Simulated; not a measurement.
# Al3Cu: energies, forces and stress near the listed structure, part 2 of 2

Aim: see how energy, forces, stress and gap of Al3Cu answer to moves of single atoms, random distortions, distortions that keep the symmetry, other functionals. Nothing is relaxed unless a step says so.

DFT PBEsol, scalar-relativistic, plane waves, PAW. Earlier steps stand in the parts before.

## (8) Changing settings: mp_grid.grid [12, 12, 12]

File input.yaml:

```yaml
crystal:
  lattice:
    - [3.9127709621, 0.11772453, 0.0515241026]
    - [0.11772453, 3.9985921445, 0.0499152007]
    - [0.0515241026, 0.0499152007, 3.9562113137]
  atoms:
    - { symbol: Al, position: [0.000902106, 0.4950333206, 0.493517069] }
    - { symbol: Al, position: [0.5130117317, -0.0089446099, 0.4882165595] }
    - { symbol: Al, position: [0.4574532173, 0.5319686985, 0.034071064] }
    - { symbol: Cu, position: [0.0286329451, -0.0180548608, -0.0158046925] }
basis:
  ecutwfc: 420
kpoints:
  mp_grid: { grid: [12, 12, 12] }
hamiltonian:
  xc: pbesol
scf:
  occupations: { method: gaussian, width: 0.1 }
output:
  forces: true
  eigenvalues: true
  stress: true
```

On the command line:

```bash
$ dft run input.yaml --threads 1 --pin off --max-ram 1331MiB --backend cpu --events-out ev --progress --plain --runs-dir out
```

The program printed:

```text
Warning: RAYON_NUM_THREADS=1 ignored (pool sized by the plan → 1); use --threads N
Engine: dft, x86_64-unknown-linux-gnu
Pseudopotentials: kind: paw
Pseudopotential: Al, paw, valence charge 3, recommended cutoff 420 eV (normal), Al.paw
Pseudopotential: Cu, paw, valence charge 19, recommended cutoff 420 eV (normal), Cu.paw
Functional definition: PBEsol
  exchange = pbesol_x
  correlation = pbesol_c
Crystal: 4 atoms, lattice volume = 61.823 Å³
Basis set: ecut = 420 eV, 1221 PW (Γ), exchange–correlation on 54×54×54 points (8 copies of the dense FFT grid, shifted against one another)
Bands: 18, of which v1, the nominal top of the filled ones, is band 14 counted from 1 (13 counted from 0)
Symmetry: 1 space group operations
Space group: P1 (ITA 1), of the structure as read, at distance tolerance 4.0e-5 Å
k-points: 868 of 1728 (time reversal used)
Non-local potential: Al, projectors of the file, l = 0: 2, l = 1: 2, l = 2: 1
Non-local potential: Cu, projectors of the file, l = 0: 3, l = 1: 2, l = 2: 3, l = 3: 1
PAW form: soft (Blöchl's): semilocal exchange-correlation on the pseudo side does not see the compensation charge
PAW frozen core: Al, regenerated for the run's functional, and the local potential with it (the file was generated under x = pbe(κ = 0.804, μ = 0.2195149727645171), c = pbe(β = 0.06672455060314922))
PAW frozen core: Cu, regenerated for the run's functional, and the local potential with it (the file was generated under x = pbe(κ = 0.804, μ = 0.2195149727645171), c = pbe(β = 0.06672455060314922))
PAW one-centre angular grid: Al, 110 points (default); XC on 64 Gauss nodes
PAW one-centre angular grid: Cu, 590 points (default); XC on 64 Gauss nodes
Initial density: superposition of atomic densities (neutral atoms: chi_scale 0, normalization atom), corrected by the library's trained network
Initial wavefunctions: pseudopotential atomic-orbital guess
Functional: x = pbesol(κ = 0.804, μ = 0.12345679012345678), c = pbesol(β = 0.046)
SCF iter   1: F=—  HF=-8162.206347 eV  |F-HF|=—  |Δ(HF+E_count)|=         —  Δρ=5.21e-3  dr2=8.12e-3  ethr=1.77e-3  ⟨swp⟩=5.9  Hψ=83928  notcnv=0
preconditioner: auto → Kerker (q_TF=auto, 2.391 Å⁻¹)  [metal: Δε(μ)=0.001 eV  Ē_g=6.638 eV  σ=0.100 eV  W_gap=0.01  n_scr=18 (ndim 8)  ℏωp=21.1 eV  f_vac=0.000  D(μ)=1.37/eV (n_scr^D=6)]
SCF iter   2: F=—  HF=-8162.204064 eV  |F-HF|=—  |Δ(HF+E_count)|=   2.28e-3  Δρ=1.22e-3  dr2=1.87e-3  ethr=2.90e-5  ⟨swp⟩=2.6  Hψ=34880  notcnv=0  defer=1
SCF iter   3: F=—  HF=-8162.203772 eV  |F-HF|=—  |Δ(HF+E_count)|=   2.92e-4  Δρ=8.43e-4  dr2=6.54e-4  ethr=6.69e-6  ⟨swp⟩=1.0  Hψ=15491  notcnv=0  defer=1
SCF iter   4: F=—  HF=-8162.203593 eV  |F-HF|=—  |Δ(HF+E_count)|=   1.79e-4  Δρ=1.75e-4  dr2=4.58e-5  ethr=2.34e-6  ⟨swp⟩=2.4  Hψ=23510  notcnv=0  defer=1
SCF iter   5: F=—  HF=-8162.203582 eV  |F-HF|=—  |Δ(HF+E_count)|=   1.16e-5  Δρ=3.25e-5  dr2=1.54e-6  ethr=1.64e-7  ⟨swp⟩=2.3  Hψ=23227  notcnv=0  defer=1
SCF iter   6: F=-8162.203581 eV  HF=-8162.203581 eV  |F-HF|=4.87e-9  |Δ(HF+E_count)|=   3.24e-7  Δρ=4.28e-6  dr2=1.12e-8  ethr=3.57e-10  ⟨swp⟩=3.5  Hψ=63775  notcnv=0
SCF 1 converged in 6 iterations: F = -8162.203581 eV  dr2 = 1.12e-8
SCF converged after 6 iterations
Free energy (F): -8162.203581 eV
Harris-Foulkes:  -8162.203581 eV  (|F-HF|=4.87e-9)
Internal energy: -8162.196732 eV  (E = F + TS)
E sigma→0 (E₀):  -8162.200157 eV
Entropy (-TS):   -0.006849 eV (-1.712 meV/atom)
Fermi energy:    9.562204 eV
--- Per-component energies (eV) ---
  E_band       = -462.127956
  E_kinetic    = 368.882993
  E_local      = -6086.689274  (includes V_loc(G=0)·N_el)
  E_nonlocal   = 421.856372
  E_hartree    = 2748.004233
  E_xc         = -207.188691
  E_vxc        = -202.792420  (∫ρ·V_xc dr)
  E_paw        = -2990.044120  (= ΣΔE_a)
  E_vpaw       = -459.395968  (= ΣTr[D̂ρ^β])
  E_aug_tail   = 0.000254  (compensation charges beyond the density's cutoff)
  E_ewald      = -2417.282120
  E_core_change = 0.263619  (= ΣΔE_core)
  E_smearing   = -0.006849  (= −TS)
  E_closure    = 0.000000  (closes the sum)
  Σ components = -8162.203581   (vs F -8162.203581, Δ=0.00e0)
--- Forces (eV/Å), atoms counted from 1 ---
  atom   1  Al    -0.57818251    -0.19816368     0.71702879
  atom   2  Al    -0.09407956     0.58313947     0.46037468
  atom   3  Al     1.19769867    -0.91135971    -1.11739901
  atom   4  Cu    -0.52544245     0.52639523    -0.06002206
  max |Σ_I F_I| component: 1.76e-5 eV/Å
--- Stress (GPa, compression-positive) ---
        0.166003      -2.815195      -1.947439
       -2.815195      -2.262866       0.587561
       -1.947439       0.587561      -2.049490
  P = ⅓ Tr σ = -1.3821 GPa (-13.821 kbar)
--- Band table (eV; the first three rows and the last of 868) ---
  k-point 0: bands = ["-103.4093", "-60.9822", "-60.9206", "-60.8823", "-1.3848", "5.2858", "5.3770", "5.9603", "6.0278", "6.1116", "7.1374", "7.2607", "7.5011", "8.9993", "9.8564", "10.0604", "15.0475", "15.3751"]
  k-point 1: bands = ["-103.4093", "-60.9822", "-60.9206", "-60.8823", "-1.3193", "5.2141", "5.3323", "5.9212", "6.0295", "6.0701", "6.7698", "7.2478", "7.6039", "9.2408", "9.9772", "10.5089", "14.5958", "14.9965"]
  k-point 2: bands = ["-103.4093", "-60.9822", "-60.9206", "-60.8823", "-1.1235", "4.6553", "5.3656", "5.8407", "5.9732", "6.0329", "6.2990", "7.5207", "7.8625", "9.4498", "10.1088", "11.8082", "13.5515", "13.9175"]
  k-point 867: bands = ["-103.4093", "-60.9823", "-60.9206", "-60.8824", "3.9526", "4.1676", "4.4787", "4.9791", "5.5303", "5.7756", "5.9631", "6.2459", "6.2963", "7.2332", "7.5366", "7.8042", "7.8707", "20.3918"]
```

Run time: 38 s. Hardware: 1 thread of an x86-64 CPU, shared host; peak memory 1.2 GiB.

| run | ending | energy change | pressure (GPa) | gap (eV) | force (eV/Å) | cycles | time |
| --- | --- | --- | --- | --- | --- | --- | --- |
| step 7 | converged | 0 | -1.4 | 0.00 | 1.88 | 6 | 28 s |
| variant | converged | -1.0 meV/atom | -1.4 | 0.00 | 1.87 | 6 | 38 s |

Changing the k-point mesh moves the energy by -1.0 meV/atom. Sampling errors of the energy have no fixed sign.

## (9) A distortion that keeps the symmetry

Against the listed cell: strain xx, yy, zz, yz, xz, xy = +3.8, +3.8, +3.8, +0.0, +0.0, +0.0 %.

File input.yaml:

```yaml
crystal:
  lattice:
    - [4.0728763229, 0.0, 0.0]
    - [0.0, 4.0728763229, 0.0]
    - [0.0, 0.0, 4.0728763229]
  atoms:
    - { symbol: Al, position: [0.0, 0.5, 0.5] }
    - { symbol: Al, position: [0.5, 0.0, 0.5] }
    - { symbol: Al, position: [0.5, 0.5, 0.0] }
    - { symbol: Cu, position: [0.0, 0.0, 0.0] }
basis:
  ecutwfc: 420
kpoints:
  mp_grid: { grid: [12, 12, 12] }
hamiltonian:
  xc: pbesol
scf:
  occupations: { method: gaussian, width: 0.1 }
output:
  forces: true
  stress: true
  eigenvalues: true
```

On the command line:

```bash
$ dft run input.yaml --threads 1 --pin off --max-ram 1331MiB --backend cpu --events-out ev --progress --plain --runs-dir out
```

The program printed (excerpt; [...] marks lines left out):

```text
Warning: RAYON_NUM_THREADS=1 ignored (pool sized by the plan → 1); use --threads N
[...]
[... 4 set-up lines as earlier in the session ...]
[...]
Crystal: 4 atoms, lattice volume = 67.562 Å³
Basis set: ecut = 420 eV, 1357 PW (Γ), exchange–correlation on 60×60×60 points (8 copies of the dense FFT grid, shifted against one another)
Bands: 18, of which v1, the nominal top of the filled ones, is band 14 counted from 1 (13 counted from 0)
[... 2 set-up lines as earlier in the session ...]
k-points: 84 of 1728
[...]
SCF iter   1: F=—  HF=-8162.243669 eV  |F-HF|=—  |Δ(HF+E_count)|=         —  Δρ=4.95e-3  dr2=8.19e-3  ethr=1.77e-3  ⟨swp⟩=5.9  Hψ=8036  notcnv=0
[...]
SCF converged after 6 iterations
Free energy (F): -8162.241152 eV
[...]
E sigma→0 (E₀):  -8162.237984 eV
Entropy (-TS):   -0.006335 eV (-1.584 meV/atom)
Fermi energy:    8.545350 eV
[...]
--- Forces (eV/Å), atoms counted from 1 ---
  atom   1  Al     0.00000000     0.00000000     0.00000000
  atom   2  Al     0.00000000    -0.00000000     0.00000000
  atom   3  Al     0.00000000    -0.00000000    -0.00000000
  atom   4  Cu     0.00000000     0.00000000     0.00000000
[...]
--- Stress (GPa, compression-positive) ---
      -10.188471       0.000000      -0.000000
       -0.000000     -10.188471       0.000000
       -0.000000       0.000000     -10.188471
  P = ⅓ Tr σ = -10.1885 GPa (-101.885 kbar)
--- Band table (eV; the first three rows and the last of 84) ---
  k-point 0: bands = ["-104.1040", "-61.6270", "-61.6270", "-61.6270", "-1.8079", "4.7358", "4.7358", "5.3909", "5.3909", "5.3909", "6.3901", "6.3901", "6.3901", "8.1255", "8.6900", "8.6900", "14.3231", "14.3231"]
[...]
```

Run time: 2.5 s. Hardware: 1 thread of an x86-64 CPU, shared host; peak memory 0.45 GiB.

## (10) Results

What follows sums up all 2 parts.

```
step                                             case  energy (meV/atom)  pressure (GPa)  largest force (eV/Å)  gap on the mesh (eV)
   2     another functional, on a distorted cell: LDA                n/a           -13.2                  0.00                  0.00
   4                          a single atom displaced               +0.0            -2.2                  0.54                  0.00
   5  another functional, on a distorted cell: r2SCAN                n/a            -9.6                  0.00                  0.00
   7               a random distortion, cell strained              +79.7            -1.4                  1.88                  0.00
   9             a distortion that keeps the symmetry             +69.2*           -10.2                  0.00                  0.00
```

Energies are counted from step 4, with the smearing taken to zero; a star marks another k mesh, which can shift energies by itself, so starred rows don't rank against the others. Other atoms or functionals have another zero of energy (n/a). A gap of 0.00 means none on the mesh at this level.

What this shows: Among the distorted cells of the listed formula and level the largest force, 1.88 eV/Å, acts on Al3 in step 7. The distorted cells of the listed formula and level show no gap on the mesh.
